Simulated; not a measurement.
# BeBH (singlet): one geometry, many settings at angle B1–Be2–H3 = 103.1°, part 2 of 2

Gaussian basis; the settings change from run to run. The steps go on from the part before.

## Step 7: MRCISD+Q(relaxed)(10,7)/def2-SVP

Contents of in.yaml:

```yaml
crystal:
  periodic: [false, false, false]
  atoms:
    - {symbol: B, position_ang: [0.570446, 0.000000, 0.820344]}
    - {symbol: Be, position_ang: [-0.699582, 0.000000, -0.779162]}
    - {symbol: H, position_ang: [0.136582, 0.000000, -1.832249]}
basis:
  gaussian: {orbitals: def2-SVP}
correlation: {method: fic_mrcisd_q_relaxed, electrons: all, active_space: {window: {electrons: 10, orbitals: 7}, states: [{multiplicity: 1, weights: [1, 0.5, 1]}, {multiplicity: 3, weights: [1]}], root: 1}}
```

The run is started by

```console
$ dft run in.yaml --threads 1 --pin off --events-out ev --progress --plain --max-ram 2393MiB
```

The log of the run:

```text
Functional definition: HF
  name "HF"
  cite "Fock, Z. Phys. 61, 126 (1930) doi:10.1007/BF01340294"
  parent pbe
  exchange = exact_x
  correlation = 0
541 factors; integrals over basis functions are off by at most 1.8e-7 eV
mean field evaluation 1: about -1077.4819 eV, gradient 1.1e1 eV
mean field evaluation 2: about -1077.4803 eV, gradient 1.1e1 eV
mean field evaluation 4: about -1078.7787 eV, gradient 2.0e0 eV
mean field evaluation 8: about -1078.8763 eV, gradient 2.1e-1 eV
mean field evaluation 16: about -1078.0650 eV, gradient 1.1e1 eV
mean field evaluation 32: about -1073.5357 eV, gradient 1.7e1 eV
mean field evaluation 64: about -1078.8788 eV, gradient 9.1e-6 eV
mean field -1078.87880945 eV, -39.6480649571 hartree, gradient 9.1e-6 eV, S^2 0.000000; 5 other end points of the search recorded, 0 dependent functions left out; unrestricted orbitals would lower it
[... 1 line left out ...]
state -1079.55068609 eV, -39.6727559681 hartree
state -1078.23094216 eV, -39.6242562733 hartree
state -1077.97231920 eV, -39.6147520548 hartree
contracted CI cycle   1: correlation 0.00000000 eV, 0.0000000000 hartree, residual 1.13e1 eV
contracted CI cycle   2: correlation -2.43061281 eV, -0.0893233732 hartree, residual 2.64e0 eV
contracted CI cycle   3: correlation -2.59880898 eV, -0.0955044687 hartree, residual 1.06e0 eV
contracted CI cycle   4: correlation -2.63177301 eV, -0.0967158741 hartree, residual 6.40e-1 eV
contracted CI cycle   5: correlation -2.64585881 eV, -0.0972335180 hartree, residual 4.03e-1 eV
contracted CI cycle   6: correlation -2.65037116 eV, -0.0973993435 hartree, residual 2.28e-1 eV
contracted CI cycle   7: correlation -2.65195793 eV, -0.0974576565 hartree, residual 1.19e-1 eV
contracted CI cycle   8: correlation -2.65239154 eV, -0.0974735913 hartree, residual 6.65e-2 eV
contracted CI cycle   9: correlation -2.65250814 eV, -0.0974778764 hartree, residual 3.33e-2 eV
contracted CI cycle  10: correlation -2.65254001 eV, -0.0974790473 hartree, residual 1.62e-2 eV
contracted CI cycle  11: correlation -2.65254724 eV, -0.0974793132 hartree, residual 8.00e-3 eV
contracted CI cycle  12: correlation -2.65254896 eV, -0.0974793762 hartree, residual 3.67e-3 eV
contracted CI cycle  13: correlation -2.65254932 eV, -0.0974793895 hartree, residual 1.69e-3 eV
contracted CI cycle  14: correlation -2.65254940 eV, -0.0974793923 hartree, residual 7.82e-4 eV
contracted CI cycle  15: correlation -2.65254941 eV, -0.0974793929 hartree, residual 3.72e-4 eV
state -1079.55068609 eV, -39.6727559681 hartree; corrected -1082.45683765 eV, -39.7795550681 hartree
contracted CI cycle   1: correlation 0.00000000 eV, 0.0000000000 hartree, residual 1.15e1 eV
contracted CI cycle   2: correlation -2.63451107 eV, -0.0968164962 hartree, residual 2.87e0 eV
contracted CI cycle   3: correlation -2.83819514 eV, -0.1043017476 hartree, residual 1.24e0 eV
contracted CI cycle   4: correlation -2.87829687 eV, -0.1057754591 hartree, residual 6.09e-1 eV
contracted CI cycle   5: correlation -2.89143281 eV, -0.1062581961 hartree, residual 3.44e-1 eV
contracted CI cycle   6: correlation -2.89417864 eV, -0.1063591033 hartree, residual 1.69e-1 eV
contracted CI cycle   7: correlation -2.89494143 eV, -0.1063871354 hartree, residual 6.93e-2 eV
contracted CI cycle   8: correlation -2.89507781 eV, -0.1063921473 hartree, residual 3.51e-2 eV
contracted CI cycle   9: correlation -2.89511703 eV, -0.1063935885 hartree, residual 2.03e-2 eV
contracted CI cycle  10: correlation -2.89512997 eV, -0.1063940638 hartree, residual 1.02e-2 eV
contracted CI cycle  11: correlation -2.89513326 eV, -0.1063941848 hartree, residual 5.83e-3 eV
contracted CI cycle  12: correlation -2.89513430 eV, -0.1063942231 hartree, residual 2.86e-3 eV
contracted CI cycle  13: correlation -2.89513456 eV, -0.1063942325 hartree, residual 1.54e-3 eV
contracted CI cycle  14: correlation -2.89513463 eV, -0.1063942352 hartree, residual 8.34e-4 eV
state -1078.23094216 eV, -39.6242562733 hartree; corrected -1081.49523201 eV, -39.7442167125 hartree
[... 403 lines left out ...]
contracted CI cycle 273: correlation 2.69692895 eV, 0.0991103108 hartree, residual 1.59e1 eV
contracted CI cycle 274: correlation -2.40531911 eV, -0.0883938469 hartree, residual 2.43e0 eV
contracted CI cycle 275: correlation 2.69692895 eV, 0.0991103108 hartree, residual 1.59e1 eV
contracted CI cycle 276: correlation -2.40531911 eV, -0.0883938469 hartree, residual 2.43e0 eV
contracted CI cycle 277: correlation 2.69692895 eV, 0.0991103108 hartree, residual 1.59e1 eV
contracted CI cycle 278: correlation -2.40531911 eV, -0.0883938469 hartree, residual 2.43e0 eV
contracted CI cycle 279: correlation 2.69692895 eV, 0.0991103108 hartree, residual 1.59e1 eV
contracted CI cycle 280: correlation -2.40531911 eV, -0.0883938469 hartree, residual 2.43e0 eV
contracted CI cycle 281: correlation 2.69692895 eV, 0.0991103108 hartree, residual 1.59e1 eV
contracted CI cycle 282: correlation -2.40531911 eV, -0.0883938469 hartree, residual 2.43e0 eV
contracted CI cycle 283: correlation 2.69692895 eV, 0.0991103108 hartree, residual 1.59e1 eV
contracted CI cycle 284: correlation -2.40531911 eV, -0.0883938469 hartree, residual 2.43e0 eV
contracted CI cycle 285: correlation 2.69692895 eV, 0.0991103108 hartree, residual 1.59e1 eV
contracted CI cycle 286: correlation -2.40531911 eV, -0.0883938469 hartree, residual 2.43e0 eV
contracted CI cycle 287: correlation 2.69692895 eV, 0.0991103108 hartree, residual 1.59e1 eV
contracted CI cycle 288: correlation -2.40531911 eV, -0.0883938469 hartree, residual 2.43e0 eV
contracted CI cycle 289: correlation 2.69692895 eV, 0.0991103108 hartree, residual 1.59e1 eV
contracted CI cycle 290: correlation -2.40531911 eV, -0.0883938469 hartree, residual 2.43e0 eV
contracted CI cycle 291: correlation 2.69692895 eV, 0.0991103108 hartree, residual 1.59e1 eV
contracted CI cycle 292: correlation -2.40531911 eV, -0.0883938469 hartree, residual 2.43e0 eV
contracted CI cycle 293: correlation 2.69692895 eV, 0.0991103108 hartree, residual 1.59e1 eV
contracted CI cycle 294: correlation -2.40531911 eV, -0.0883938469 hartree, residual 2.43e0 eV
contracted CI cycle 295: correlation 2.69692895 eV, 0.0991103108 hartree, residual 1.59e1 eV
contracted CI cycle 296: correlation -2.40531911 eV, -0.0883938469 hartree, residual 2.43e0 eV
contracted CI cycle 297: correlation 2.69692895 eV, 0.0991103108 hartree, residual 1.59e1 eV
contracted CI cycle 298: correlation -2.40531911 eV, -0.0883938469 hartree, residual 2.43e0 eV
contracted CI cycle 299: correlation 2.69692895 eV, 0.0991103108 hartree, residual 1.59e1 eV
contracted CI cycle 300: correlation -2.40531911 eV, -0.0883938469 hartree, residual 2.43e0 eV
state -1077.29602822 eV, -39.5898988197 hartree; corrected -1080.31361668 eV, -39.7007931502 hartree
state -1079.51115002 eV, -39.6713030442 hartree
contracted CI cycle   1: correlation 0.00000000 eV, 0.0000000000 hartree, residual 1.10e1 eV
contracted CI cycle   2: correlation -2.28150391 eV, -0.0838437222 hartree, residual 2.57e0 eV
contracted CI cycle   3: correlation -2.45463949 eV, -0.0902063376 hartree, residual 1.12e0 eV
contracted CI cycle   4: correlation -2.48560750 eV, -0.0913443908 hartree, residual 5.14e-1 eV
contracted CI cycle   5: correlation -2.49365576 eV, -0.0916401591 hartree, residual 2.86e-1 eV
contracted CI cycle   6: correlation -2.49583273 eV, -0.0917201611 hartree, residual 1.46e-1 eV
contracted CI cycle   7: correlation -2.49649552 eV, -0.0917445183 hartree, residual 7.84e-2 eV
contracted CI cycle   8: correlation -2.49671164 eV, -0.0917524603 hartree, residual 5.39e-2 eV
contracted CI cycle   9: correlation -2.49682354 eV, -0.0917565726 hartree, residual 3.79e-2 eV
contracted CI cycle  10: correlation -2.49688348 eV, -0.0917587755 hartree, residual 2.52e-2 eV
contracted CI cycle  11: correlation -2.49691186 eV, -0.0917598183 hartree, residual 1.85e-2 eV
contracted CI cycle  12: correlation -2.49692409 eV, -0.0917602680 hartree, residual 1.15e-2 eV
contracted CI cycle  13: correlation -2.49692894 eV, -0.0917604461 hartree, residual 7.02e-3 eV
contracted CI cycle  14: correlation -2.49693070 eV, -0.0917605108 hartree, residual 3.99e-3 eV
contracted CI cycle  15: correlation -2.49693124 eV, -0.0917605307 hartree, residual 2.53e-3 eV
contracted CI cycle  16: correlation -2.49693148 eV, -0.0917605392 hartree, residual 1.57e-3 eV
state -1079.51115002 eV, -39.6713030442 hartree; corrected -1082.21387808 eV, -39.7706264684 hartree
state -1079.55068609 eV, -39.6727559681 hartree; corrected -1082.45683765 eV, -39.7795550681 hartree
state -1078.23094216 eV, -39.6242562733 hartree; corrected -1081.49523201 eV, -39.7442167125 hartree
state -1077.97231920 eV, -39.6147520548 hartree; corrected -1081.26956972 eV, -39.7359237765 hartree
state -1079.52184140 eV, -39.6716959454 hartree; corrected -1082.22617196 eV, -39.7710782601 hartree
Total energy: -1081.49523201 eV, -39.7442167125 hartree
```

It took 10 s on 1 thread of AMD EPYC 9B45, shared host.


## Step 8: All runs side by side

```csv
level,correlated,functions,energy (eV),time
HF/def2-SVP,,28,-1079.3112,0.24 s
BCCD(T) on RHF/cc-pVTZ-DK (beside a point charge),valence,74,-1085.1016,0.87 s
CISD/def2-TZVP,outside noble gas,56,-1083.7738,0.45 s
"MRCISD+Q(relaxed)(4,5)/cc-pVDZ (lowest root of an average)",outside noble gas,33,-1083.9305,4.6 s
CCSDT on RHF/cc-pVDZ,valence,33,-1083.8920,0.54 s
"MRCISD+Q(relaxed)(10,7)/def2-SVP (excited root 1 of an average)",all,28,-1081.4952,10 s
```

## Step 9: Outcome

What follows sums up all 2 parts.

```
quantity                                                                  value
    runs                                                                      6
quickest                                                    HF/def2-SVP, 0.24 s
 slowest  MRCISD+Q(relaxed)(10,7)/def2-SVP (excited root 1 of an average), 10 s
```

**Reading.** Total energies in different bases, with other cores or another treatment of relativity can't be set against each other. MRCISD+Q(relaxed)(10,7)/def2-SVP (excited root 1 of an average) took 42 times as long as HF/def2-SVP; the jobs differ in more than the method.
